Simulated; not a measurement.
# Rb: a line through an energy map

Aim: follow the energy of Rb (Fm-3m, No. 225; 2 atoms in the cell) along one coordinate, amplitude of mode 5 (34 cm⁻¹), with the other held at amplitude of mode 4 (34 cm⁻¹) = −0.407 Å.

Method: DFT PBEsol, scalar-relativistic, plane waves, PAW.

2 further runs of the same task are left out: 2 set aside as unsound or not needed.

### 1 Starting point

It takes space group Fm-3m (No. 225, cubic). Conventional cell: a = 7.032 Å, b = 7.032 Å, c = 7.032 Å, α = 90.00°, β = 90.00°, γ = 90.00°.

As a file:

```
Rb
1.0
     0.00000    3.51595    3.51595
     3.51595    0.00000    3.51595
     3.51595    3.51595    0.00000
Rb
1
Direct
  0.00000 0.00000 0.00000
```

It goes back to an entry of the Materials Project, which need not be the stable form.

It is the result of an earlier relaxation at this level (volume 86.93 Å³/atom; gap on the mesh: none (metal)).

### 2 What is varied

The energy is mapped over two normal modes frozen in (zone-centre modes of the cell shown, which folds in the wave vector (0, 1/2, 1/2) of the primitive cell).

The axes are (1) amplitude of mode 4 (34 cm⁻¹), largest displacement: 11 values from −0.407 Å; (2) amplitude of mode 5 (34 cm⁻¹), largest displacement: 11 values from −0.407 Å.

Nothing else is relaxed (the cell and all other modes fixed). Energies count from the relaxed high-symmetry cell. Points are written as (first, second).

The modes come from a phonon run on the reference cell, made beforehand.

The patterns, per unit of each coordinate (Å):

```tsv
atom	x1	y1	z1	x2	y2	z2
Rb1	0.000	1.000	0.000	0.000	0.000	1.000
Rb2	0.000	-1.000	0.000	0.000	0.000	-1.000
```

### 3 Grid point (−0.407 Å, −0.407 Å)

input.yaml

```yaml
crystal:
  lattice:
    - [0.0, -3.5159451254, -3.5159451254]
    - [0.0, 3.5159451254, -3.5159451254]
    - [7.0318902508, 0.0, 0.0]
  atoms:
    - { symbol: Rb, position: [0.6157583482, 0.5, 0.5] }
    - { symbol: Rb, position: [-0.1157583482, 0.0, 0.0] }
basis:
  ecutwfc: 340.0
kpoints:
  mp_grid: { grid: [10, 10, 6] }
hamiltonian:
  xc: pbesol
scf:
  occupations: { method: gaussian, width: 0.15 }
output:
  forces: true
  stress: true
  eigenvalues: true
```

Launch:

```bash
> dft run input.yaml --threads 1 --pin off --max-ram 2048MiB --backend cpu --events-out ev --progress --plain --runs-dir out
```

Log, cut to the lines that bear on the results:

```text
Warning: basis.ecutwfc = 340 eV is below the records' recommended 420 eV, and the density's cutoff is lower with it unless basis.ecutrho_ratio is high enough to keep the records' density cutoff: compare with a run at a higher cutoff
Warning: RAYON_NUM_THREADS=1 ignored (pool sized by the plan → 1); use --threads N
[...]
Pseudopotentials: kind: paw
Pseudopotential: Rb, paw, valence charge 9, recommended cutoff 420 eV (normal), Rb.paw
Functional definition: PBEsol
[...]
Crystal: 2 atoms, lattice volume = 173.855 Å³
Basis set: ecut = 340 eV, 2477 PW (Γ), exchange–correlation on 60×60×90 points (8 copies of the dense FFT grid, shifted against one another)
Bands: 13, of which v1, the nominal top of the filled ones, is band 9 counted from 1 (8 counted from 0)
Symmetry: 8 space group operations
Space group: Pmmn (ITA 59), of the structure as read, at distance tolerance 5.6e-5 Å
k-points: 144 of 600
[...]
SCF iter   1: F=—  HF=-6433.895544 eV  |F-HF|=—  |Δ(HF+E_count)|=         —  Δρ=7.82e-4  dr2=1.13e-3  ethr=1.77e-3  ⟨swp⟩=6.9  Hψ=12049  notcnv=0
[...]
SCF iter   6: F=-6433.896263 eV  HF=-6433.896263 eV  |F-HF|=1.81e-8  |Δ(HF+E_count)|=   2.76e-7  Δρ=5.05e-6  dr2=8.30e-8  ethr=5.56e-10  ⟨swp⟩=4.7  Hψ=10812  notcnv=0
[...]
SCF converged after 6 iterations
Free energy (F): -6433.896263 eV
[...]
E sigma→0 (E₀):  -6433.886285 eV
Entropy (-TS):   -0.019956 eV (-9.978 meV/atom)
Fermi energy:    2.086152 eV
[...]
--- Forces (eV/Å), atoms counted from 1 ---
  atom   1  Rb     0.00000000     0.10027006     0.10027006
  atom   2  Rb     0.00000000    -0.10027006    -0.10027006
[...]
--- Stress (GPa, compression-positive) ---
        0.425633       0.000000       0.000000
        0.000000      -0.029926      -0.238589
        0.000000      -0.238589      -0.029926
  P = ⅓ Tr σ = 0.1219 GPa (1.219 kbar)
--- Band table (eV; the first three rows and the last of 144) ---
  k-point 0: bands = ["-26.8148", "-26.8021", "-11.0087", "-10.9105", "-10.8693", "-10.8614", "-10.8393", "-10.8303", "0.0381", "2.6807", "3.5514", "4.1003", "4.7808"]
[...]
```

It took 11 s on 1 thread of Arm Neoverse V2, shared host; peak memory 0.46 GiB.

Energy on the map's scale: 100 meV.

### 4 Point (−0.407 Å, −0.326 Å)

input.yaml: that of step 3 with these lines changed.

```diff
@@ -6,4 +6,4 @@
   atoms:
-    - { symbol: Rb, position: [0.6157583482, 0.5, 0.5] }
-    - { symbol: Rb, position: [-0.1157583482, 0.0, 0.0] }
+    - { symbol: Rb, position: [0.6041825134, 0.4884241652, 0.5] }
+    - { symbol: Rb, position: [-0.1041825134, 0.0115758348, 0.0] }
 basis:
```

Launch:

```bash
> dft run input.yaml --threads 1 --pin off --max-ram 2048MiB --backend cpu --events-out ev --progress --plain --runs-dir out
```

Log, cut to the lines that bear on the results:

```text
Warning: basis.ecutwfc = 340 eV is below the records' recommended 420 eV, and the density's cutoff is lower with it unless basis.ecutrho_ratio is high enough to keep the records' density cutoff: compare with a run at a higher cutoff
Warning: RAYON_NUM_THREADS=1 ignored (pool sized by the plan → 1); use --threads N
[...]
[... 3 set-up lines as earlier in the session ...]
[...]
Crystal: 2 atoms, lattice volume = 173.855 Å³
Basis set: ecut = 340 eV, 2477 PW (Γ), exchange–correlation on 60×60×90 points (8 copies of the dense FFT grid, shifted against one another)
Bands: 13, of which v1, the nominal top of the filled ones, is band 9 counted from 1 (8 counted from 0)
Symmetry: 4 space group operations
Space group: P21/m (ITA 11), of the structure as read, at distance tolerance 5.6e-5 Å
k-points: 208 of 600
[...]
SCF iter   6: F=-6433.910891 eV  HF=-6433.910891 eV  |F-HF|=3.18e-8  |Δ(HF+E_count)|=   3.07e-7  Δρ=4.41e-6  dr2=5.46e-8  ethr=5.56e-10  ⟨swp⟩=4.7  Hψ=15272  notcnv=0
the search or the solves at the SCF's close seem to have found levels that the self-consistency loop had missed (the run counts 1). By its estimate they hold under 1e-12 electrons; where the run keeps them, the occupations were computed again with them
[...]
SCF converged after 6 iterations
Free energy (F): -6433.910891 eV
[...]
E sigma→0 (E₀):  -6433.900865 eV
Entropy (-TS):   -0.020052 eV (-10.026 meV/atom)
Fermi energy:    2.082714 eV
[...]
--- Forces (eV/Å), atoms counted from 1 ---
  atom   1  Rb     0.00000000     0.11630536     0.07948141
  atom   2  Rb     0.00000000    -0.11630536    -0.07948141
[...]
--- Stress (GPa, compression-positive) ---
        0.360160       0.000000       0.000000
        0.000000      -0.008591      -0.196864
        0.000000      -0.196864      -0.045581
  P = ⅓ Tr σ = 0.1020 GPa (1.020 kbar)
--- Band table (eV; the first three rows and the last of 208) ---
  k-point 0: bands = ["-26.8066", "-26.7948", "-10.9937", "-10.8999", "-10.8654", "-10.8520", "-10.8338", "-10.8259", "0.0370", "2.6828", "3.5479", "4.0590", "4.8856"]
[...]
```

It took 17 s on 1 thread of Arm Neoverse V2, shared host; peak memory 0.54 GiB.

That is 85 meV from the zero.

### 5 The run at (−0.407 Å, −0.244 Å)

input.yaml: that of step 4 with these lines changed.

```diff
@@ -6,4 +6,4 @@
   atoms:
-    - { symbol: Rb, position: [0.6041825134, 0.4884241652, 0.5] }
-    - { symbol: Rb, position: [-0.1041825134, 0.0115758348, 0.0] }
+    - { symbol: Rb, position: [0.5926066785, 0.4768483304, 0.5] }
+    - { symbol: Rb, position: [-0.0926066785, 0.0231516696, 0.0] }
 basis:
```

Launch:

```bash
> dft run input.yaml --threads 1 --pin off --max-ram 2048MiB --backend cpu --events-out ev --progress --plain --runs-dir out
```

Log, cut to the lines that bear on the results:

```text
Warning: basis.ecutwfc = 340 eV is below the records' recommended 420 eV, and the density's cutoff is lower with it unless basis.ecutrho_ratio is high enough to keep the records' density cutoff: compare with a run at a higher cutoff
Warning: RAYON_NUM_THREADS=1 ignored (pool sized by the plan → 1); use --threads N
[...]
[... 3 set-up lines as earlier in the session ...]
[...]
Crystal: 2 atoms, lattice volume = 173.855 Å³
Basis set: ecut = 340 eV, 2477 PW (Γ), exchange–correlation on 60×60×90 points (8 copies of the dense FFT grid, shifted against one another)
Bands: 13, of which v1, the nominal top of the filled ones, is band 9 counted from 1 (8 counted from 0)
[... 2 set-up lines as earlier in the session ...]
k-points: 208 of 600
[...]
SCF iter   1: F=—  HF=-6433.921472 eV  |F-HF|=—  |Δ(HF+E_count)|=         —  Δρ=7.29e-4  dr2=6.74e-4  ethr=1.77e-3  ⟨swp⟩=6.9  Hψ=17532  notcnv=0
[...]
SCF iter   6: F=-6433.922162 eV  HF=-6433.922162 eV  |F-HF|=2.19e-8  |Δ(HF+E_count)|=   1.04e-7  Δρ=4.26e-6  dr2=4.96e-8  ethr=5.56e-10  ⟨swp⟩=4.4  Hψ=14269  notcnv=0
[...]
SCF converged after 6 iterations
Free energy (F): -6433.922162 eV
[...]
E sigma→0 (E₀):  -6433.912093 eV
Entropy (-TS):   -0.020137 eV (-10.068 meV/atom)
Fermi energy:    2.079905 eV
[...]
--- Forces (eV/Å), atoms counted from 1 ---
  atom   1  Rb     0.00000000     0.12915766     0.05904184
  atom   2  Rb     0.00000000    -0.12915766    -0.05904184
[...]
--- Stress (GPa, compression-positive) ---
        0.309933       0.000000       0.000000
        0.000000       0.008690      -0.151187
        0.000000      -0.151187      -0.060761
  P = ⅓ Tr σ = 0.0860 GPa (0.860 kbar)
--- Band table (eV; the first three rows and the last of 208) ---
  k-point 0: bands = ["-26.8007", "-26.7895", "-10.9830", "-10.8918", "-10.8626", "-10.8449", "-10.8303", "-10.8226", "0.0362", "2.6856", "3.5450", "4.0260", "4.9857"]
[...]
```

Wall time 14 s (1 thread of Arm Neoverse V2, shared host); peak memory 0.53 GiB.

Energy on the map's scale: 74 meV.

### 6 Grid point (−0.407 Å, −0.163 Å)

input.yaml: that of step 5 with these lines changed.

```diff
@@ -6,4 +6,4 @@
   atoms:
-    - { symbol: Rb, position: [0.5926066785, 0.4768483304, 0.5] }
-    - { symbol: Rb, position: [-0.0926066785, 0.0231516696, 0.0] }
+    - { symbol: Rb, position: [0.5810308437, 0.4652724955, 0.5] }
+    - { symbol: Rb, position: [-0.0810308437, 0.0347275045, 0.0] }
 basis:
```

Launch:

```bash
> dft run input.yaml --threads 1 --pin off --max-ram 2048MiB --backend cpu --events-out ev --progress --plain --runs-dir out
```

Log, cut to the lines that bear on the results:

```text
Warning: basis.ecutwfc = 340 eV is below the records' recommended 420 eV, and the density's cutoff is lower with it unless basis.ecutrho_ratio is high enough to keep the records' density cutoff: compare with a run at a higher cutoff
Warning: RAYON_NUM_THREADS=1 ignored (pool sized by the plan → 1); use --threads N
[...]
[... 3 set-up lines as earlier in the session ...]
[...]
Crystal: 2 atoms, lattice volume = 173.855 Å³
Basis set: ecut = 340 eV, 2477 PW (Γ), exchange–correlation on 60×60×90 points (8 copies of the dense FFT grid, shifted against one another)
Bands: 13, of which v1, the nominal top of the filled ones, is band 9 counted from 1 (8 counted from 0)
[... 2 set-up lines as earlier in the session ...]
k-points: 208 of 600
[...]
SCF iter   1: F=—  HF=-6433.929469 eV  |F-HF|=—  |Δ(HF+E_count)|=         —  Δρ=7.12e-4  dr2=5.17e-4  ethr=1.77e-3  ⟨swp⟩=6.9  Hψ=17541  notcnv=0
[...]
SCF iter   6: F=-6433.930139 eV  HF=-6433.930139 eV  |F-HF|=1.19e-8  |Δ(HF+E_count)|=   3.77e-8  Δρ=4.11e-6  dr2=5.40e-8  ethr=5.56e-10  ⟨swp⟩=4.0  Hψ=14003  notcnv=0
[...]
SCF converged after 6 iterations
Free energy (F): -6433.930139 eV
[...]
E sigma→0 (E₀):  -6433.920038 eV
Entropy (-TS):   -0.020203 eV (-10.102 meV/atom)
Fermi energy:    2.077825 eV
[...]
--- Forces (eV/Å), atoms counted from 1 ---
  atom   1  Rb     0.00000000     0.13854950     0.03903220
  atom   2  Rb     0.00000000    -0.13854950    -0.03903220
[...]
--- Stress (GPa, compression-positive) ---
        0.274471       0.000000       0.000000
        0.000000       0.021417      -0.102491
        0.000000      -0.102491      -0.073355
  P = ⅓ Tr σ = 0.0742 GPa (0.742 kbar)
--- Band table (eV; the first three rows and the last of 208) ---
  k-point 0: bands = ["-26.7967", "-26.7859", "-10.9759", "-10.8862", "-10.8605", "-10.8397", "-10.8283", "-10.8202", "0.0356", "2.6883", "3.5428", "4.0019", "5.0732"]
[...]
```

Run time: 13 s. Hardware: 1 thread of Arm Neoverse V2, shared host; peak memory 0.53 GiB.

Energy on the map's scale: 66 meV.

### 7 Point (−0.407 Å, 0.000 Å)

input.yaml: that of step 6 with these lines changed.

```diff
@@ -6,4 +6,4 @@
   atoms:
-    - { symbol: Rb, position: [0.5810308437, 0.4652724955, 0.5] }
-    - { symbol: Rb, position: [-0.0810308437, 0.0347275045, 0.0] }
+    - { symbol: Rb, position: [0.5578791741, 0.4421208259, 0.5] }
+    - { symbol: Rb, position: [-0.0578791741, 0.0578791741, 0.0] }
 basis:
```

Launch:

```bash
> dft run input.yaml --threads 1 --pin off --max-ram 2048MiB --backend cpu --events-out ev --progress --plain --runs-dir out
```

Log, cut to the lines that bear on the results:

```text
Warning: basis.ecutwfc = 340 eV is below the records' recommended 420 eV, and the density's cutoff is lower with it unless basis.ecutrho_ratio is high enough to keep the records' density cutoff: compare with a run at a higher cutoff
Warning: RAYON_NUM_THREADS=1 ignored (pool sized by the plan → 1); use --threads N
[...]
[... 3 set-up lines as earlier in the session ...]
[...]
Crystal: 2 atoms, lattice volume = 173.855 Å³
Basis set: ecut = 340 eV, 2477 PW (Γ), exchange–correlation on 60×60×90 points (8 copies of the dense FFT grid, shifted against one another)
Bands: 13, of which v1, the nominal top of the filled ones, is band 9 counted from 1 (8 counted from 0)
[... 1 set-up line as earlier in the session ...]
Space group: Cmcm (ITA 63), of the structure as read, at distance tolerance 5.6e-5 Å
k-points: 124 of 600
[...]
SCF iter   1: F=—  HF=-6433.935798 eV  |F-HF|=—  |Δ(HF+E_count)|=         —  Δρ=7.12e-4  dr2=5.15e-4  ethr=1.77e-3  ⟨swp⟩=6.8  Hψ=10419  notcnv=0
[...]
SCF iter   6: F=-6433.936470 eV  HF=-6433.936470 eV  |F-HF|=2.68e-9  |Δ(HF+E_count)|=   5.17e-8  Δρ=4.04e-6  dr2=7.28e-8  ethr=5.56e-10  ⟨swp⟩=3.8  Hψ=8320  notcnv=0
[...]
SCF converged after 6 iterations
Free energy (F): -6433.936470 eV
[...]
E sigma→0 (E₀):  -6433.926339 eV
Entropy (-TS):   -0.020260 eV (-10.130 meV/atom)
Fermi energy:    2.076119 eV
[...]
--- Forces (eV/Å), atoms counted from 1 ---
  atom   1  Rb     0.00000000     0.14619272     0.00000000
  atom   2  Rb     0.00000000    -0.14619272     0.00000000
[...]
--- Stress (GPa, compression-positive) ---
        0.246370       0.000000       0.000000
        0.000000       0.031830       0.000000
        0.000000       0.000000      -0.084558
  P = ⅓ Tr σ = 0.0645 GPa (0.645 kbar)
--- Band table (eV; the first three rows and the last of 124) ---
  k-point 0: bands = ["-26.7936", "-26.7831", "-10.9706", "-10.8820", "-10.8588", "-10.8353", "-10.8272", "-10.8183", "0.0352", "2.6908", "3.5411", "3.9823", "5.1593"]
[...]
```

Wall time 9 s (1 thread of Arm Neoverse V2, shared host); peak memory 0.44 GiB.

That is 60 meV from the zero.

### 8 Results

| amplitude of mode 5 (34 cm⁻¹), largest displacement (Å) | step | energy (meV) | slope (meV per Å) | pressure (GPa) | largest force on an atom (eV/Å) |
| --- | --- | --- | --- | --- | --- |
| −0.407 | 3 | 100 | −201 | 0.122 | 0.142 |
| −0.326 | 4 | 85 | −159 | 0.102 | 0.141 |
| −0.244 | 5 | 74 | −118 | 0.086 | 0.142 |
| −0.163 | 6 | 66 | −78 | 0.074 | 0.144 |
| −0.081 | – | 61 | −39 | 0.067 | 0.146 |
| 0.000 | 7 | 60 | 0 | 0.065 | 0.146 |
| 0.081 | – | 61 | 39 | 0.067 | 0.146 |
| 0.163 | – | 66 | 78 | 0.074 | 0.144 |
| 0.244 | – | 74 | 118 | 0.086 | 0.142 |
| 0.326 | – | 85 | 159 | 0.102 | 0.141 |
| 0.407 | – | 100 | 201 | 0.122 | 0.142 |

Energies count from the relaxed high-symmetry cell. Rows without a step come from runs not printed here or follow by symmetry. Slopes come from the forces (and the stress, where the cell changes), not from differences of energies.

In words: Along the line the energy is lowest at 0.000 Å, 60 meV from the zero. The highest point computed, at −0.407 Å, lies 40 meV above the lowest. This is one cut through a surface in two coordinates; the map's lowest point lies off it. The cutoff or the k-mesh is coarse on purpose, so the map is rough. With the other coordinates free, the energies away from the reference would be the same or lower. In some runs cutoff or mesh lie under the advised values, so their numbers carry a basis error.
